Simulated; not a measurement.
# Ge2W (I4/mmm): a series of runs, part 2 of 2

Earlier steps stand in the parts before.

## 3. Band structure, PBEsol, 15.05 Å³/atom (strain_z_fixed_volume = -0.04)

input.yaml

```yaml
crystal:
  lattice:
    - [-1.6942304054, 1.6942304054, 3.93216]
    - [1.6942304054, -1.6942304054, 3.93216]
    - [1.6942304054, 1.6942304054, -3.93216]
  atoms:
    - { symbol: W, position: [0.0, 0.0, 0.0] }
    - { symbol: Ge, position: [0.6667, 0.6667, 0.0] }
    - { symbol: Ge, position: [0.3333, 0.3333, 0.0] }
kpoints:
  mp_grid: { grid: [11, 11, 11] }
  band_path:
    path:
      - [0.0, 0.0, 0.0]
      - [0.0, 0.0, 0.5]
      - [-0.0928223556, 0.0928223556, 0.5]
      - [-0.2964111778, 0.2964111778, 0.2964111778]
      - [0.0, 0.0, 0.0]
      - [0.5, 0.5, -0.5]
      - [0.2964111778, 0.7035888222, -0.2964111778]
      - [0.0, 0.5, 0.0]
    npoints: 12
scf:
  occupations: { method: fermi_dirac, width: 0.05 }
hamiltonian:
  xc: pbesol
  pseudopotentials: { kind: all_electron, lapw: { basis_error: 0.002 } }
output:
  forces: true
  stress: true
  eigenvalues: true
```

Potentials or basis: all-electron LAPW, scalar-relativistic.

Command:

```sh
> dft run input.yaml --threads 2 --pin off --max-ram 8192MiB --backend cpu --events-out ev --progress --plain --runs-dir out
```

The program printed:

```text
Warning: RAYON_NUM_THREADS=2 ignored (pool sized by the plan → 2); use --threads N
LAPW: plane waves up to 8.417 Å⁻¹, error target 2.0e-3 eV per atom; small_component_spin mean_spin; Ge in spheres of 1.263 Å, 22 of its electrons in bands, Dirac shells []; W in spheres of 1.359 Å, 38 of its electrons in bands, Dirac shells [] (how accurate: hamiltonian.pseudopotentials.lapw.basis_error, Limitations)
[... 63 lines left out ...]
  k-point 1: bands = ["-211.5470", "-211.5137", "-211.5018", "-211.4822", "-211.4822", "-142.0761", "-142.0756", "-89.3933", "-89.3931", "-89.3915", "-89.3913", "-89.3802", "-89.3762", "-52.5739", "-16.8563", "-16.8554", "-16.8196", "-6.9028", "-6.9028", "-6.8581", "-6.8533", "-6.8423", "-6.8422", "-6.8350", "-3.4578", "-3.4291", "-3.4268", "-3.3822", "-3.3728", "-3.3537", "-3.3491", "-3.3309", "-3.3277", "-3.2820", "7.4607", "15.4272", "16.4234", "18.0531", "18.6910", "19.3824", "20.8463", "22.8114", "24.2065", "24.6539", "25.8588", "25.9762", "27.4182", "27.7458", "29.5853", "32.3767"]
  k-point 2: bands = ["-211.5470", "-211.5137", "-211.5018", "-211.4822", "-211.4822", "-142.0760", "-142.0756", "-89.3933", "-89.3926", "-89.3920", "-89.3912", "-89.3801", "-89.3763", "-52.5725", "-16.8801", "-16.8775", "-16.8152", "-6.9030", "-6.9029", "-6.8573", "-6.8529", "-6.8427", "-6.8424", "-6.8351", "-3.4698", "-3.4276", "-3.4144", "-3.3957", "-3.3699", "-3.3594", "-3.3512", "-3.3228", "-3.3222", "-3.2729", "8.1490", "15.6309", "15.8764", "17.0806", "18.8305", "19.0769", "20.1683", "22.6917", "24.3338", "24.8654", "25.7261", "25.7664", "28.3202", "28.6521", "29.9650", "32.9477"]
  k-point 125: bands = ["-211.5470", "-211.5137", "-211.5018", "-211.4822", "-211.4822", "-142.0759", "-142.0757", "-89.3934", "-89.3934", "-89.3911", "-89.3911", "-89.3792", "-89.3773", "-52.5741", "-16.8570", "-16.8466", "-16.8312", "-6.9029", "-6.9024", "-6.8580", "-6.8534", "-6.8427", "-6.8425", "-6.8353", "-3.4975", "-3.4463", "-3.4445", "-3.4288", "-3.4217", "-3.3254", "-3.3050", "-3.2978", "-3.2943", "-3.2749", "9.4760", "10.6028", "17.7651", "18.6455", "19.9484", "20.6514", "20.8603", "21.0634", "22.2290", "24.9219", "26.5730", "28.3955", "29.2779", "29.5337", "29.5757", "32.2428"]
```

It took 41 s on 2 threads of Arm Neoverse V2, shared host; peak memory 0.73 GiB.

Results:

- Free energy: -553223.6143 eV
- Pressure: -0.7 GPa
- Largest force: 0.555 eV/Å
- Band gap along the path: none (metal or under the smearing width)

Caveat: spin-orbit coupling is left out, which moves the levels of the heavy elements; the cell's inner coordinates are idealised or old, which leaves forces on the atoms.

## 4. Band structure, PBEsol, 15.05 Å³/atom (strain_z_fixed_volume = -0.02)

input.yaml

```yaml
crystal:
  lattice:
    - [-1.676853224, 1.676853224, 4.01408]
    - [1.676853224, -1.676853224, 4.01408]
    - [1.676853224, 1.676853224, -4.01408]
  atoms:
    - { symbol: W, position: [0.0, 0.0, 0.0] }
    - { symbol: Ge, position: [0.6667, 0.6667, 0.0] }
    - { symbol: Ge, position: [0.3333, 0.3333, 0.0] }
kpoints:
  mp_grid: { grid: [11, 11, 11] }
  band_path:
    path:
      - [0.0, 0.0, 0.0]
      - [0.0, 0.0, 0.5]
      - [-0.0872545448, 0.0872545448, 0.5]
      - [-0.2936272724, 0.2936272724, 0.2936272724]
      - [0.0, 0.0, 0.0]
      - [0.5, 0.5, -0.5]
      - [0.2936272724, 0.7063727276, -0.2936272724]
      - [0.0, 0.5, 0.0]
    npoints: 12
scf:
  occupations: { method: fermi_dirac, width: 0.05 }
hamiltonian:
  xc: pbesol
  pseudopotentials: { kind: all_electron, lapw: { basis_error: 0.002 } }
output:
  forces: true
  stress: true
  eigenvalues: true
```

Command:

```sh
> dft run input.yaml --threads 2 --pin off --max-ram 8192MiB --backend cpu --events-out ev --progress --plain --runs-dir out
```

It took 43 s on 2 threads of Arm Neoverse V2, shared host; peak memory 0.76 GiB.

It converged, with:

| Quantity | Value |
| --- | --- |
| Free energy | -553223.7032 eV |
| Pressure | -1.7 GPa |
| Largest force | 0.563 eV/Å |
| Band gap along the path | none (metal or under the smearing width) |

Caveat: spin-orbit coupling is left out, which moves the levels of the heavy elements; the cell's inner coordinates are idealised or old, which leaves forces on the atoms.

## 5. Single point, PBEsol, 14.15 Å³/atom (volume scaled by 0.94)

input.yaml

```yaml
crystal:
  lattice:
    - [-1.6261129405, 1.6261129405, 4.0123847013]
    - [1.6261129405, -1.6261129405, 4.0123847013]
    - [1.6261129405, 1.6261129405, -4.0123847013]
  atoms:
    - { symbol: W, position: [0.0, 0.0, 0.0] }
    - { symbol: Ge, position: [0.6667, 0.6667, 0.0] }
    - { symbol: Ge, position: [0.3333, 0.3333, 0.0] }
kpoints:
  mp_grid: { grid: [11, 11, 11] }
scf:
  occupations: { method: fermi_dirac, width: 0.05 }
hamiltonian:
  xc: pbesol
  pseudopotentials: { kind: all_electron, lapw: { basis_error: 0.001 } }
output:
  forces: true
  stress: true
  eigenvalues: true
```

Command:

```sh
> dft run input.yaml --threads 2 --pin off --max-ram 8192MiB --backend cpu --events-out ev --progress --plain --runs-dir out
```

Wall time 48 s (2 threads of Arm Neoverse V2, shared host); peak memory 0.88 GiB.

It converged, with:

| Quantity | Value |
| --- | --- |
| Free energy | -553223.6638 eV |
| Pressure | 11.1 GPa |
| Largest force | 0.522 eV/Å |
| Band gap on the k mesh | none (metal or under the smearing width) |

Caveat: the cell's inner coordinates are idealised or old, which leaves forces on the atoms.

## 6. Single point, PBEsol, 14.45 Å³/atom (volume scaled by 0.96)

Changes to input.yaml since step 5:

```diff
@@ -2,5 +2,5 @@
   lattice:
-    - [-1.6261129405, 1.6261129405, 4.0123847013]
-    - [1.6261129405, -1.6261129405, 4.0123847013]
-    - [1.6261129405, 1.6261129405, -4.0123847013]
+    - [-1.6375648174, 1.6375648174, 4.0406418626]
+    - [1.6375648174, -1.6375648174, 4.0406418626]
+    - [1.6375648174, 1.6375648174, -4.0406418626]
   atoms:
```

Potentials or basis: all-electron LAPW, scalar-relativistic.

Command:

```sh
> dft run input.yaml --threads 2 --pin off --max-ram 8192MiB --backend cpu --events-out ev --progress --plain --runs-dir out
```

Wall time 48 s (2 threads of Arm Neoverse V2, shared host); peak memory 0.88 GiB.

The run converged. Its results:

```
Free energy            : -553223.7120 eV
Pressure               : 6.1 GPa
Largest force          : 0.554 eV/Å
Band gap on the k mesh : none (metal or under the smearing width)
```

Caveat: the cell's inner coordinates are idealised or old, which leaves forces on the atoms.

## 7. Single point, PBEsol, 14.75 Å³/atom (volume scaled by 0.98)

Changes to input.yaml since step 6:

```diff
@@ -2,5 +2,5 @@
   lattice:
-    - [-1.6375648174, 1.6375648174, 4.0406418626]
-    - [1.6375648174, -1.6375648174, 4.0406418626]
-    - [1.6375648174, 1.6375648174, -4.0406418626]
+    - [-1.6488587247, 1.6488587247, 4.0685092388]
+    - [1.6488587247, -1.6488587247, 4.0685092388]
+    - [1.6488587247, 1.6488587247, -4.0685092388]
   atoms:
```

Command:

```sh
> dft run input.yaml --threads 2 --pin off --max-ram 8192MiB --backend cpu --events-out ev --progress --plain --runs-dir out
```

Run time: 45 s. Hardware: 2 threads of Arm Neoverse V2, shared host; peak memory 0.85 GiB.

The run converged. Its results:

```yaml
Free_energy: -553223.7339 eV
Pressure: 1.8 GPa
Largest_force: 0.584 eV/Å
Band_gap_on_the_k_mesh: none (metal or under the smearing width)
```

Caveat: the cell's inner coordinates are idealised or old, which leaves forces on the atoms.

## 8. Single point, PBEsol, 15.05 Å³/atom

Changes to input.yaml since step 7:

```diff
@@ -2,5 +2,5 @@
   lattice:
-    - [-1.6488587247, 1.6488587247, 4.0685092388]
-    - [1.6488587247, -1.6488587247, 4.0685092388]
-    - [1.6488587247, 1.6488587247, -4.0685092388]
+    - [-1.66, 1.66, 4.096]
+    - [1.66, -1.66, 4.096]
+    - [1.66, 1.66, -4.096]
   atoms:
```

Command:

```sh
> dft run input.yaml --threads 2 --pin off --max-ram 8192MiB --backend cpu --events-out ev --progress --plain --runs-dir out
```

Wall time 46 s (2 threads of Arm Neoverse V2, shared host); peak memory 0.85 GiB.

The run converged. Its results:

```
Free energy            : -553223.7325 eV
Pressure               : -2.2 GPa
Largest force          : 0.610 eV/Å
Band gap on the k mesh : none (metal or under the smearing width)
```

Caveat: the cell's inner coordinates are idealised or old, which leaves forces on the atoms.

## 9. Single point, PBEsol, 15.35 Å³/atom (volume scaled by 1.02)

Changes to input.yaml since step 8:

```diff
@@ -2,5 +2,5 @@
   lattice:
-    - [-1.66, 1.66, 4.096]
-    - [1.66, -1.66, 4.096]
-    - [1.66, 1.66, -4.096]
+    - [-1.6709936979, 1.6709936979, 4.1231266184]
+    - [1.6709936979, -1.6709936979, 4.1231266184]
+    - [1.6709936979, 1.6709936979, -4.1231266184]
   atoms:
```

Potentials or basis: all-electron LAPW, scalar-relativistic.

Command:

```sh
> dft run input.yaml --threads 2 --pin off --max-ram 8192MiB --backend cpu --events-out ev --progress --plain --runs-dir out
```

Wall time 44 s (2 threads of Arm Neoverse V2, shared host); peak memory 0.82 GiB.

Results (log left out):

```
Free energy            : -553223.7104 eV
Pressure               : -5.6 GPa
Largest force          : 0.635 eV/Å
Band gap on the k mesh : none (metal or under the smearing width)
```

Caveat: the cell's inner coordinates are idealised or old, which leaves forces on the atoms.

## 10. Single point, PBEsol, 15.65 Å³/atom (volume scaled by 1.04)

Changes to input.yaml since step 9:

```diff
@@ -2,5 +2,5 @@
   lattice:
-    - [-1.6709936979, 1.6709936979, 4.1231266184]
-    - [1.6709936979, -1.6709936979, 4.1231266184]
-    - [1.6709936979, 1.6709936979, -4.1231266184]
+    - [-1.6818446103, 1.6818446103, 4.149900918]
+    - [1.6818446103, -1.6818446103, 4.149900918]
+    - [1.6818446103, 1.6818446103, -4.149900918]
   atoms:
```

Command:

```sh
> dft run input.yaml --threads 2 --pin off --max-ram 8192MiB --backend cpu --events-out ev --progress --plain --runs-dir out
```

Run time: 42 s. Hardware: 2 threads of Arm Neoverse V2, shared host; peak memory 0.8 GiB.

Results (log left out):

| Item | Value |
| --- | --- |
| Free energy | -553223.6697 eV |
| Pressure | -8.8 GPa |
| Largest force | 0.657 eV/Å |
| Band gap on the k mesh | none (metal or under the smearing width) |

Caveat: the cell's inner coordinates are idealised or old, which leaves forces on the atoms.

## 11. Single point, PBEsol, 15.95 Å³/atom (volume scaled by 1.06)

Changes to input.yaml since step 10:

```diff
@@ -2,5 +2,5 @@
   lattice:
-    - [-1.6818446103, 1.6818446103, 4.149900918]
-    - [1.6818446103, -1.6818446103, 4.149900918]
-    - [1.6818446103, 1.6818446103, -4.149900918]
+    - [-1.6925572852, 1.6925572852, 4.1763341206]
+    - [1.6925572852, -1.6925572852, 4.1763341206]
+    - [1.6925572852, 1.6925572852, -4.1763341206]
   atoms:
```

Command:

```sh
> dft run input.yaml --threads 2 --pin off --max-ram 8192MiB --backend cpu --events-out ev --progress --plain --runs-dir out
```

Run time: 43 s. Hardware: 2 threads of Arm Neoverse V2, shared host; peak memory 0.8 GiB.

It converged, with:

```yaml
Free_energy: -553223.6124 eV
Pressure: -11.5 GPa
Largest_force: 0.677 eV/Å
Band_gap_on_the_k_mesh: none (metal or under the smearing width)
```

Caveat: the cell's inner coordinates are idealised or old, which leaves forces on the atoms.
